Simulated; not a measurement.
# LiRe2H3: what a guessed cell relaxes into, part 3 of 3

Aim: relax a trial structure of LiRe2H3 and see where it ends, then test the end with a random kick.

DFT PBE, scalar-relativistic, plane waves, PAW. The steps go on from the part before.

### Step 7. Random kick, then relaxation

Atoms are moved at random (σ = 0.15 Å a coordinate) and the cell is strained at random (σ = 1.5 % a component).

The input, input.yaml:

```yaml
crystal:
  lattice:
    - [0.044436444, 0.0336617727, -2.8751586639]
    - [2.2921224343, -3.9694718906, 0.011025865]
    - [-6.9863888555, -4.0329928637, 0.1523496132]
  atoms:
    - { symbol: Li, position: [0.5301939196, -0.0126091523, 0.9980557728] }
    - { symbol: Li, position: [0.5661041695, 0.4386775651, 0.4907821713] }
    - { symbol: Re, position: [-0.0271862067, -0.0111135734, 0.6668727705] }
    - { symbol: Re, position: [-0.0190162823, 0.5386017849, 0.1802206997] }
    - { symbol: Re, position: [0.0019936278, 0.5246968725, 0.8227922637] }
    - { symbol: Re, position: [-0.0090657243, 1.0042768033, 0.3344018435] }
    - { symbol: H, position: [0.5043325147, 0.7417692976, 0.7535434373] }
    - { symbol: H, position: [0.50893078, 0.3039509278, 0.2523791769] }
    - { symbol: H, position: [0.4934781047, 0.2390735307, 0.7332480162] }
    - { symbol: H, position: [0.4857653739, 0.7412312447, 0.2475537054] }
    - { symbol: H, position: [0.5181605454, 0.5031078712, 0.9887120629] }
    - { symbol: H, position: [0.4463091777, 0.9883368279, 0.5314380799] }
basis:
  ecutwfc: 420
kpoints:
  mp_grid: { grid: [8, 6, 4] }
hamiltonian:
  xc: pbe
scf:
  occupations: { method: gaussian, width: 0.2 }
  lower_state_search: "off"
output:
  forces: true
  stress: true
  eigenvalues: true
relax:
  adjacent_minimum: "off"
  f_tol: 0.025
  max_steps: 60
  cell: { stress_tol: 0.25 }
```

On the command line:

```console
> dft run input.yaml --threads 1 --pin off --max-ram 2048MiB --backend cpu --events-out ev --progress --plain --runs-dir out
```

The program printed:

```text
Warning: RAYON_NUM_THREADS=1 ignored (pool sized by the plan → 1); use --threads N
Engine: dft, x86_64-unknown-linux-gnu
Pseudopotentials: kind: paw
Pseudopotential: Li, paw, valence charge 3, recommended cutoff 420 eV (normal), Li.paw
Pseudopotential: Re, paw, valence charge 15, recommended cutoff 420 eV (normal), Re.paw
Pseudopotential: H, paw, valence charge 1, recommended cutoff 420 eV (normal), H.paw
Functional definition: PBE
  parameter kappa = 0.804
  parameter beta = 0.06672455060314922
  exchange = pbe_x(kappa = kappa, mu = beta*pi^2/3)
  correlation = pbe_c(beta = beta)
Crystal: 12 atoms, lattice volume = 106.274 Å³
Basis set: ecut = 420 eV, 2065 PW (Γ), exchange–correlation on 40×64×108 points (8 copies of the dense FFT grid, shifted against one another)
Bands: 48, of which v1, the nominal top of the filled ones, is band 36 counted from 1 (35 counted from 0)
Symmetry: 1 space group operations
Space group: P1 (ITA 1), of the structure as read, at distance tolerance 4.7e-5 Å
k-points: 100 of 192 (time reversal used)
Non-local potential: Li, projectors of the file, l = 0: 3, l = 1: 2, l = 2: 1
Non-local potential: Re, projectors of the file, l = 0: 3, l = 1: 2, l = 2: 2, l = 3: 1
Non-local potential: H, projectors of the file, l = 0: 2, l = 1: 1
PAW form: soft (Blöchl's): semilocal exchange-correlation on the pseudo side does not see the compensation charge
PAW one-centre angular grid: Li, 110 points (default); XC on 64 Gauss nodes
PAW one-centre angular grid: Re, 590 points (default); XC on 64 Gauss nodes
PAW one-centre angular grid: H, 110 points (default); XC on 64 Gauss nodes
Initial density: superposition of atomic densities (neutral atoms: chi_scale 0, normalization atom), corrected by the library's trained network
Initial wavefunctions: pseudopotential atomic-orbital guess
Functional: x = pbe(κ = 0.804, μ = 0.2195149727645171), c = pbe(β = 0.06672455060314922)
SCF iter   1: F=—  HF=-43972.244647 eV  |F-HF|=—  |Δ(HF+E_count)|=         —  Δρ=1.37e-2  dr2=5.81e-1  ethr=1.77e-3  ⟨swp⟩=5.6  Hψ=17657  notcnv=0
preconditioner: auto → Kerker (q_TF=auto, 2.557 Å⁻¹)  [metal: Δε(μ)=0.006 eV  Ē_g=7.376 eV  σ=0.200 eV  W_gap=0.02  n_scr=22 (ndim 8)  ℏωp=21.6 eV  f_vac=0.000  D(μ)=5.76/eV (n_scr^D=58)]
SCF iter   2: F=—  HF=-43972.213119 eV  |F-HF|=—  |Δ(HF+E_count)|=   3.15e-2  Δρ=7.12e-3  dr2=1.93e-1  ethr=8.07e-4  ⟨swp⟩=1.0  Hψ=5600  notcnv=0
SCF iter   3: F=—  HF=-43972.198149 eV  |F-HF|=—  |Δ(HF+E_count)|=   1.50e-2  Δρ=1.11e-3  dr2=2.86e-3  ethr=2.68e-4  ⟨swp⟩=1.0  Hψ=4423  notcnv=0
SCF iter   4: F=—  HF=-43972.197797 eV  |F-HF|=—  |Δ(HF+E_count)|=   3.52e-4  Δρ=2.53e-4  dr2=2.61e-4  ethr=3.97e-6  ⟨swp⟩=2.0  Hψ=5633  notcnv=0
SCF iter   5: F=—  HF=-43972.197759 eV  |F-HF|=—  |Δ(HF+E_count)|=   3.79e-5  Δρ=9.35e-5  dr2=3.16e-5  ethr=3.63e-7  ⟨swp⟩=2.1  Hψ=5894  notcnv=0
SCF iter   6: F=—  HF=-43972.197778 eV  |F-HF|=—  |Δ(HF+E_count)|=   1.87e-5  Δρ=2.80e-5  dr2=2.08e-6  ethr=4.39e-8  ⟨swp⟩=2.2  Hψ=6157  notcnv=0
SCF iter   7: F=—  HF=-43972.197778 eV  |F-HF|=—  |Δ(HF+E_count)|=   2.57e-7  Δρ=8.95e-6  dr2=2.01e-7  ethr=2.89e-9  ⟨swp⟩=2.1  Hψ=5701  notcnv=0
SCF iter   8: F=-43972.197778 eV  HF=-43972.197778 eV  |F-HF|=6.96e-9  |Δ(HF+E_count)|=   1.95e-8  Δρ=2.57e-6  dr2=1.45e-8  ethr=1.39e-10  ⟨swp⟩=10.1  Hψ=17496  notcnv=0
SCF 1 converged in 8 iterations: F = -43972.197778 eV  dr2 = 1.45e-8
relax step   1: F+E_penalty+E_count = -43972.19777779 eV  Δ(F+E_penalty+E_count) = +0.000e0 eV  max|allowed force component| = 2.141e0 eV/Å  Δτ_max = 0.0000 Å  P = +6.310 GPa  Ω = 106.274 Å³  (8 SCF iters, dr2 threshold 1.00e-7 eV, accepted)
Crystal: 12 atoms, lattice volume = 108.495 Å³
Basis set: ecut = 420 eV, 2131 PW (Γ), exchange–correlation on 40×64×108 points (8 copies of the dense FFT grid, shifted against one another)
Initial density: handed on by an earlier stage of this run
Initial wavefunctions: those handed on with the density
iter 1 solved again at ethr=1.21e-3 eV; its pass at ethr=3.10e-3 eV (dr2=8.73e-1 eV) is discarded
SCF iter   1: F=—  HF=-43972.947288 eV  |F-HF|=—  |Δ(HF+E_count)|=         —  Δρ=1.76e-2  dr2=8.77e-1  ethr=1.21e-3  ⟨swp⟩=1.0  Hψ=21731  notcnv=0
preconditioner: auto → Kerker (q_TF=auto, 2.548 Å⁻¹)  [metal: Δε(μ)=0.008 eV  Ē_g=7.216 eV  σ=0.200 eV  W_gap=0.02  n_scr=22 (ndim 8)  ℏωp=21.4 eV  f_vac=0.000  D(μ)=5.52/eV (n_scr^D=56)]
SCF iter   2: F=—  HF=-43972.878123 eV  |F-HF|=—  |Δ(HF+E_count)|=   6.92e-2  Δρ=1.01e-2  dr2=3.27e-1  ethr=1.21e-3  ⟨swp⟩=1.0  Hψ=4800  notcnv=0
SCF iter   3: F=—  HF=-43972.834764 eV  |F-HF|=—  |Δ(HF+E_count)|=   4.34e-2  Δρ=1.57e-3  dr2=4.82e-3  ethr=4.54e-4  ⟨swp⟩=1.1  Hψ=4824  notcnv=0
SCF iter   4: F=—  HF=-43972.834266 eV  |F-HF|=—  |Δ(HF+E_count)|=   4.98e-4  Δρ=4.45e-4  dr2=4.22e-4  ethr=6.70e-6  ⟨swp⟩=2.0  Hψ=6322  notcnv=0
SCF iter   5: F=—  HF=-43972.834283 eV  |F-HF|=—  |Δ(HF+E_count)|=   1.68e-5  Δρ=1.11e-4  dr2=2.45e-5  ethr=5.86e-7  ⟨swp⟩=2.4  Hψ=7046  notcnv=0
SCF iter   6: F=—  HF=-43972.834281 eV  |F-HF|=—  |Δ(HF+E_count)|=   2.20e-6  Δρ=3.39e-5  dr2=2.81e-6  ethr=3.40e-8  ⟨swp⟩=2.4  Hψ=6988  notcnv=0
SCF iter   7: F=-43972.834280 eV  HF=-43972.834280 eV  |F-HF|=2.40e-7  |Δ(HF+E_count)|=   3.82e-7  Δρ=1.04e-5  dr2=3.82e-7  ethr=1.67e-9  ⟨swp⟩=7.2  Hψ=17265  notcnv=0
SCF 2 converged in 7 iterations: F = -43972.834280 eV  dr2 = 3.82e-7
relax step   2: F+E_penalty+E_count = -43972.83427988 eV  Δ(F+E_penalty+E_count) = -6.365e-1 eV  max|allowed force component| = 5.549e-1 eV/Å  Δτ_max = 0.1950 Å  P = -1.639 GPa  Ω = 108.495 Å³  energy of the carried Pulay correction = -2.889e-3 eV  (7 SCF iters, dr2 threshold 1.20e-6 eV, accepted)
Crystal: 12 atoms, lattice volume = 106.338 Å³
Basis set: ecut = 420 eV, 2067 PW (Γ), exchange–correlation on 40×64×108 points (8 copies of the dense FFT grid, shifted against one another)
iter 1 solved again at ethr=4.63e-4 eV; its pass at ethr=3.10e-3 eV (dr2=3.33e-1 eV) is discarded
SCF iter   1: F=—  HF=-43973.075608 eV  |F-HF|=—  |Δ(HF+E_count)|=         —  Δρ=1.34e-2  dr2=3.35e-1  ethr=4.63e-4  ⟨swp⟩=1.0  Hψ=21517  notcnv=0
preconditioner: auto → Kerker (q_TF=auto, 2.557 Å⁻¹)  [metal: Δε(μ)=0.004 eV  Ē_g=7.365 eV  σ=0.200 eV  W_gap=0.01  n_scr=22 (ndim 8)  ℏωp=21.6 eV  f_vac=0.000  D(μ)=5.26/eV (n_scr^D=48)]
SCF iter   2: F=—  HF=-43973.047681 eV  |F-HF|=—  |Δ(HF+E_count)|=   2.79e-2  Δρ=7.80e-3  dr2=1.19e-1  ethr=4.63e-4  ⟨swp⟩=1.0  Hψ=4800  notcnv=0
SCF iter   3: F=—  HF=-43973.030460 eV  |F-HF|=—  |Δ(HF+E_count)|=   1.72e-2  Δρ=9.84e-4  dr2=1.21e-3  ethr=1.65e-4  ⟨swp⟩=1.1  Hψ=4806  notcnv=0
SCF iter   4: F=—  HF=-43973.030380 eV  |F-HF|=—  |Δ(HF+E_count)|=   7.97e-5  Δρ=2.44e-4  dr2=1.05e-4  ethr=1.68e-6  ⟨swp⟩=2.0  Hψ=6536  notcnv=0
SCF iter   5: F=—  HF=-43973.030579 eV  |F-HF|=—  |Δ(HF+E_count)|=   1.98e-4  Δρ=5.98e-5  dr2=7.36e-6  ethr=1.45e-7  ⟨swp⟩=2.4  Hψ=7645  notcnv=0
SCF iter   6: F=-43973.030578 eV  HF=-43973.030578 eV  |F-HF|=2.56e-7  |Δ(HF+E_count)|=   3.45e-7  Δρ=1.63e-5  dr2=5.29e-7  ethr=1.67e-9  ⟨swp⟩=7.0  Hψ=18348  notcnv=0
SCF 3 converged in 6 iterations: F = -43973.030578 eV  dr2 = 5.29e-7
relax step   3: F+E_penalty+E_count = -43973.03057793 eV  Δ(F+E_penalty+E_count) = -1.963e-1 eV  max|allowed force component| = 8.752e-2 eV/Å  Δτ_max = 0.2000 Å  P = +0.536 GPa  Ω = 106.338 Å³  energy of the carried Pulay correction = -8.481e-5 eV  (6 SCF iters, dr2 threshold 1.20e-6 eV, accepted)
[... 12 lines left out ...]
relax step   4: F+E_penalty+E_count = -43973.03999426 eV  Δ(F+E_penalty+E_count) = -9.416e-3 eV  max|allowed force component| = 2.236e-2 eV/Å  Δτ_max = 0.1326 Å  P = -0.176 GPa  Ω = 106.656 Å³  energy of the carried Pulay correction = -5.018e-4 eV  (6 SCF iters, dr2 threshold 1.20e-6 eV, accepted)
[... 11 lines left out ...]
relax step   5: F+E_penalty+E_count = -43973.03627038 eV  Δ(F+E_penalty+E_count) = +3.724e-3 eV  max|allowed force component| = 1.286e-1 eV/Å  Δτ_max = 0.1679 Å  P = -0.903 GPa  Ω = 106.679 Å³  energy of the carried Pulay correction = -5.315e-4 eV  (6 SCF iters, dr2 threshold 3.95e-7 eV, rejected (line search))
[... 11 lines left out ...]
relax step   6: F+E_penalty+E_count = -43973.04305649 eV  Δ(F+E_penalty+E_count) = -3.062e-3 eV  max|allowed force component| = 8.454e-3 eV/Å  Δτ_max = 0.0673 Å  P = +0.040 GPa  Ω = 106.385 Å³  energy of the carried Pulay correction = -1.459e-4 eV  (7 SCF iters, accepted)
[... 11 lines left out ...]
relax step   7: F+E_penalty+E_count = -43973.04263244 eV  Δ(F+E_penalty+E_count) = +4.240e-4 eV  max|allowed force component| = 1.841e-2 eV/Å  Δτ_max = 0.0708 Å  P = -0.164 GPa  Ω = 106.233 Å³  energy of the carried Pulay correction = +5.414e-5 eV  (7 SCF iters, accepted)
[... 11 lines left out ...]
relax step   8: F+E_penalty+E_count = -43973.04355942 eV  Δ(F+E_penalty+E_count) = -9.270e-4 eV  max|allowed force component| = 2.909e-3 eV/Å  Δτ_max = 0.0503 Å  P = +0.044 GPa  Ω = 106.306 Å³  energy of the carried Pulay correction = -4.192e-5 eV  (7 SCF iters, accepted)
Initial wavefunctions: pseudopotential atomic-orbital guess (no wavefunctions were taken with the density)
iter 1 solved again at ethr=5.62e-8 eV; its pass at ethr=3.10e-3 eV (dr2=4.04e-5 eV) is discarded
SCF iter   1: F=—  HF=-43973.043543 eV  |F-HF|=—  |Δ(HF+E_count)|=         —  Δρ=1.55e-4  dr2=1.59e-6  ethr=5.62e-8  ⟨swp⟩=3.8  Hψ=29514  notcnv=0
preconditioner: auto → Kerker (q_TF=auto, 2.557 Å⁻¹)  [metal: Δε(μ)=0.026 eV  Ē_g=7.342 eV  σ=0.200 eV  W_gap=0.07  n_scr=22 (ndim 8)  ℏωp=21.6 eV  f_vac=0.000  D(μ)=5.31/eV (n_scr^D=48)]
SCF iter   2: F=—  HF=-43973.043834 eV  |F-HF|=—  |Δ(HF+E_count)|=   2.91e-4  Δρ=8.00e-5  dr2=4.14e-7  ethr=2.21e-9  ⟨swp⟩=2.0  Hψ=7939  notcnv=0
SCF iter   3: F=—  HF=-43973.043853 eV  |F-HF|=—  |Δ(HF+E_count)|=   1.96e-5  Δρ=3.19e-6  dr2=3.40e-9  ethr=5.75e-10  ⟨swp⟩=2.0  Hψ=6582  notcnv=0
iter 4 did not close the SCF: its close was put off for the readings that it lacked (scf_convergence_deferred on its scf_iter line)
SCF iter   4: F=-43973.043853 eV  HF=-43973.043853 eV  |F-HF|=1.02e-10  |Δ(HF+E_count)|=   5.73e-9  Δρ=4.37e-7  dr2=1.78e-10  ethr=4.72e-12  ⟨swp⟩=2.0  Hψ=7841  notcnv=0
iter 5 did not close the SCF: its close was put off for the readings that it lacked (scf_convergence_deferred on its scf_iter line)
SCF iter   5: F=-43973.043853 eV  HF=-43973.043853 eV  |F-HF|=0.00e0  |Δ(HF+E_count)|=  1.60e-10  Δρ=1.21e-7  dr2=3.64e-11  ethr=1.00e-12  ⟨swp⟩=1.0  Hψ=4800  notcnv=0
iter 6 did not close the SCF: its close was put off for the readings that it lacked (scf_convergence_deferred on its scf_iter line)
SCF iter   6: F=-43973.043853 eV  HF=-43973.043853 eV  |F-HF|=2.18e-11  |Δ(HF+E_count)|=  1.46e-11  Δρ=4.35e-8  dr2=5.07e-12  ethr=1.00e-12  ⟨swp⟩=1.0  Hψ=4800  notcnv=0
iter 7 did not close the SCF: its close was put off for the readings that it lacked (scf_convergence_deferred on its scf_iter line)
SCF iter   7: F=-43973.043853 eV  HF=-43973.043853 eV  |F-HF|=1.46e-11  |Δ(HF+E_count)|=    0.00e0  Δρ=8.61e-9  dr2=9.29e-14  ethr=1.00e-12  ⟨swp⟩=1.0  Hψ=4800  notcnv=0
SCF iter   8: F=-43973.043853 eV  HF=-43973.043853 eV  |F-HF|=0.00e0  |Δ(HF+E_count)|=  7.28e-12  Δρ=2.36e-9  dr2=8.57e-15  ethr=1.00e-12  ⟨swp⟩=1.2  Hψ=10278  notcnv=0
SCF 9 converged in 8 iterations: F = -43973.043853 eV  dr2 = 8.57e-15
relax step   9: F+E_penalty+E_count = -43973.04385340 eV  Δ(F+E_penalty+E_count) = -2.940e-4 eV  max|allowed force component| = 2.906e-3 eV/Å  Δτ_max = 0.0000 Å  P = +0.042 GPa  Ω = 106.306 Å³  stress off target by 6.26e-2 GPa  SCF on the basis re-selected at this cell (its energy is not comparable with the rows above)  (8 SCF iters)
basis re-selected at this cell: Δ(F+E_penalty+E_count) = -2.940e-4 eV, ΔP = -0.002 GPa vs the last step (what re-selecting the basis moved, of the pressure what is left beyond the Pulay correction that the steps carried, after the strain that the cell walked since its last selection, with what the two solves' SCF thresholds leave and, on support functions, any second-order correction that the steps lacked; it is no measure of the basis error at this ecutwfc). This SCF's stress stands 6.26e-2 GPa from its target on what of the cell is left free (relax.cell.stress_tol is 2.50e-1 GPa) and its largest allowed force component is 2.91e-3 eV/Å (relax.f_tol is 2.50e-2 eV/Å): within both
SCF converged after 8 iterations
Free energy (F): -43973.043853 eV
Harris-Foulkes:  -43973.043853 eV  (|F-HF|=0.00e0)
Internal energy: -43972.937584 eV  (E = F + TS)
E sigma→0 (E₀):  -43972.990719 eV
Entropy (-TS):   -0.106269 eV (-8.856 meV/atom)
Fermi energy:    14.542890 eV
--- Per-component energies (eV) ---
  E_band       = -921.646825
  E_kinetic    = 2289.118988
  E_local      = -5258.267858  (includes V_loc(G=0)·N_el)
  E_nonlocal   = 144.364569
  E_hartree    = 1909.244447
  E_xc         = -1688.959916
  E_vxc        = -1311.389879  (∫ρ·V_xc dr)
  E_paw        = -34682.831002  (= ΣΔE_a)
  E_vpaw       = -603.954832  (= ΣTr[D̂ρ^β])
  E_aug_tail   = -0.006709  (compensation charges beyond the density's cutoff)
  E_ewald      = -6685.600103
  E_smearing   = -0.106269  (= −TS)
  E_closure    = 0.000000  (closes the sum)
  Σ components = -43973.043853   (vs F -43973.043853, Δ=0.00e0)
--- Forces (eV/Å), atoms counted from 1 ---
  atom   1  Li     0.00117905     0.00056984     0.00006632
  atom   2  Li    -0.00184774    -0.00068256    -0.00002898
  atom   3  Re    -0.00063104     0.00105393    -0.00072802
  atom   4  Re     0.00130533    -0.00047232     0.00149519
  atom   5  Re     0.00220034    -0.00065369     0.00139955
  atom   6  Re    -0.00241461    -0.00029068    -0.00095174
  atom   7  H     -0.00086166    -0.00126450    -0.00008753
  atom   8  H     -0.00071201    -0.00150601    -0.00041477
  atom   9  H      0.00290621     0.00029010    -0.00012920
  atom  10  H      0.00066815    -0.00044454    -0.00025054
  atom  11  H      0.00024060     0.00214501    -0.00037478
  atom  12  H     -0.00203427     0.00125823     0.00000450
  max |Σ_I F_I| component: 2.80e-6 eV/Å
--- Stress (GPa, compression-positive) ---
        0.028281      -0.004738       0.011863
       -0.004738       0.042034       0.009536
        0.011863       0.009536       0.055365
  P = ⅓ Tr σ = 0.0419 GPa (0.419 kbar)
--- Band table (eV; the first three rows and the last of 100) ---
  k-point 0: bands = ["-65.3623", "-65.3341", "-65.3051", "-65.2766", "-30.9684", "-30.9677", "-27.5995", "-27.5559", "-27.5546", "-27.4052", "-27.1364", "-27.1254", "-27.0941", "-27.0508", "-27.0083", "-26.9716", "-26.9707", "-26.9245", "3.1875", "4.4801", "6.0722", "8.6921", "8.9019", "8.9059", "10.1359", "10.4243", "10.4498", "11.0969", "11.6595", "11.6822", "11.6926", "12.1044", "13.6511", "13.8929", "13.8955", "14.1900", "15.4054", "15.5272", "16.0205", "16.0339", "16.2137", "16.2161", "16.5785", "16.7860", "19.8168", "20.5782", "21.3735", "21.3874"]
  k-point 1: bands = ["-65.3595", "-65.3407", "-65.2984", "-65.2795", "-30.9683", "-30.9677", "-27.5935", "-27.5628", "-27.5380", "-27.4358", "-27.1321", "-27.1041", "-27.0939", "-27.0408", "-27.0126", "-26.9880", "-26.9643", "-26.9310", "3.3084", "4.1513", "6.5473", "8.3953", "8.7232", "8.8712", "10.2389", "10.5407", "10.7547", "10.8888", "11.4877", "11.6646", "11.7588", "12.0427", "13.6833", "13.8554", "13.9311", "14.1394", "15.5094", "15.6242", "15.9406", "16.1077", "16.2420", "16.2712", "16.5285", "16.7581", "20.1316", "20.6484", "21.3511", "21.4649"]
  k-point 2: bands = ["-65.3515", "-65.3515", "-65.2876", "-65.2875", "-30.9682", "-30.9678", "-27.5788", "-27.5784", "-27.4931", "-27.4929", "-27.1202", "-27.1201", "-27.0350", "-27.0348", "-27.0246", "-27.0245", "-26.9475", "-26.9470", "3.6538", "3.6549", "7.4594", "7.4604", "8.7966", "8.7984", "10.5198", "10.5207", "10.8244", "10.8261", "11.4667", "11.4685", "11.9090", "11.9101", "13.7648", "13.7661", "14.0292", "14.0296", "15.7359", "15.7376", "15.8597", "15.8607", "16.4031", "16.4040", "16.5859", "16.5869", "20.7842", "20.7849", "21.2923", "21.2957"]
  k-point 99: bands = ["-65.3093", "-65.3092", "-65.2814", "-65.2814", "-30.9546", "-30.9541", "-27.5761", "-27.5761", "-27.5318", "-27.5316", "-27.5137", "-27.5137", "-27.3506", "-27.3503", "-27.0738", "-27.0736", "-26.8830", "-26.8828", "6.4945", "6.4964", "6.7315", "6.7343", "7.3273", "7.3278", "11.1828", "11.1829", "11.1911", "11.1914", "11.9491", "11.9497", "13.4887", "13.4897", "13.8629", "13.8640", "15.3967", "15.3972", "16.0297", "16.0327", "16.2194", "16.2199", "17.4800", "17.4805", "18.8295", "18.8297", "19.4034", "19.4047", "19.4367", "19.4370"]
--- Relaxed structure (8 steps of the walk, 7 accepted, 1 SCFs on fresh bases) ---
  F+E_penalty+E_count = -43973.04385340 eV   max|allowed force component| = 2.906e-3 eV/Å   (the final SCF, on the basis selected at the relaxed cell)
  cell:  # Å, volume = 106.3056 Å³
    - [0.0006325164227045654, 0.00047435944942641334, -2.862184799872128]
    - [2.3117245850605914, -4.00369749597864, -1.9310369192688387e-5]
    - [-6.957586790463201, -4.016635578156766, -0.0006930568865348707]
  atoms:
    - { symbol: Li, position: [0.5000408696409755, -0.0001824257111584272, 1.0000348556389878] }
    - { symbol: Li, position: [0.4999865746120413, 0.49985368206141906, 0.49994219343927343] }
    - { symbol: Re, position: [-1.5991246567165722e-5, -0.00012879292667697614, 0.6664932981401679] }
    - { symbol: Re, position: [5.549475540847093e-5, 0.4998971852454709, 0.16651978511290605] }
    - { symbol: Re, position: [7.124134576397902e-5, 0.49985356129931197, 0.8335267910357096] }
    - { symbol: Re, position: [-3.503494547862016e-5, 0.9999135884476134, 0.3334680636865194] }
    - { symbol: H, position: [0.5000160280303335, 0.769594983397828, 0.7696884478725594] }
    - { symbol: H, position: [0.4999362319970562, 0.2697668822668297, 0.26976128635807783] }
    - { symbol: H, position: [0.49999958202407746, 0.26949753099377893, 0.7304510441556661] }
    - { symbol: H, position: [0.499972327336882, 0.7698511640712393, 0.23010486962101692] }
    - { symbol: H, position: [0.4999685939519243, 0.46094799452815816, 1.0000559099768438] }
    - { symbol: H, position: [0.5000040824975832, 0.9611346463261851, 0.49995345506227196] }
```

Run time: 4 min. Hardware: 1 thread of Intel Xeon Platinum 8488C (Sapphire Rapids), shared host; peak memory 0.67 GiB.

Relaxation path:

| step | energy from step 1 (eV/cell) | largest force component (eV/Å) | pressure (GPa) | volume (Å³) |
| --- | --- | --- | --- | --- |
| 1 | 0.0000 | 2.1408 | 6.31 | 106.27 |
| 2 | -0.6365 | 0.5549 | -1.64 | 108.49 |
| 3 | -0.8328 | 0.0875 | 0.54 | 106.34 |
| 4 | -0.8422 | 0.0224 | -0.18 | 106.66 |
| 5 | -0.8385 | 0.1286 | -0.90 | 106.68 |
| 6 | -0.8453 | 0.0085 | 0.04 | 106.38 |
| 7 | -0.8449 | 0.0184 | -0.16 | 106.23 |
| 8 | -0.8458 | 0.0029 | 0.04 | 106.31 |
| 9 | -0.8461 | 0.0029 | 0.04 | 106.31 |

Step 1 is the start. Step 9 repeats the geometry before it on a plane-wave basis chosen anew for that cell, so its energy need not be comparable with the rows above. Step 5 was tried and not accepted.

|  | before | after | change |
| --- | --- | --- | --- |
| a (Å) | 2.876 | 2.862 | -0.5 % |
| b (Å) | 4.584 | 4.623 | +0.9 % |
| c (Å) | 8.068 | 8.034 | -0.4 % |
| β (°) | 92.18 | 90.01 | -2.4 % |
| γ (°) | 90.28 | 90.00 | -0.3 % |
| volume (Å³/atom) | 8.86 | 8.86 | 0.0 % |
| shortest distance (Å) | 1.778 | 1.966 | +10.6 % |
| space group (0.01 Å) | P1 | Amm2 | changed |

Change from the reference: -1.2 meV/atom, -0.3 % in volume. At a tolerance of 0.1 Å, which suits this loose relaxation, its space group is P-62m.

### Step 8. Outcome

This closing draws on all 3 parts. Changes of volume or cell count from the first structure of part 1.

```
                                                              quantity                                                                       value
                                symmetry at the end (tolerance 0.05 Å)                                                space group P6/mmm (No. 191)
                                                     conventional cell  a = 4.609 Å, b = 4.609 Å, c = 2.898 Å, α = 90.00°, β = 90.00°, γ = 120.00°
                                                                volume                                                                8.89 Å³/atom
energy over the elements (uncorrected; H, N, O, F and Cl as molecules)                                                               +0.33 eV/atom
                                                       gap on the mesh                                                                none (metal)
```

In words: The symmetry goes from space group P6mm (No. 183) to space group P6/mmm (No. 191), and the volume per atom shrinks by 16.0 % from the first guess. The formation energy is positive, so the separate elements lie lower. The kick test gives no clear verdict at this accuracy. Spin-orbit coupling is left out for Re. Other magnetic orders were not searched.
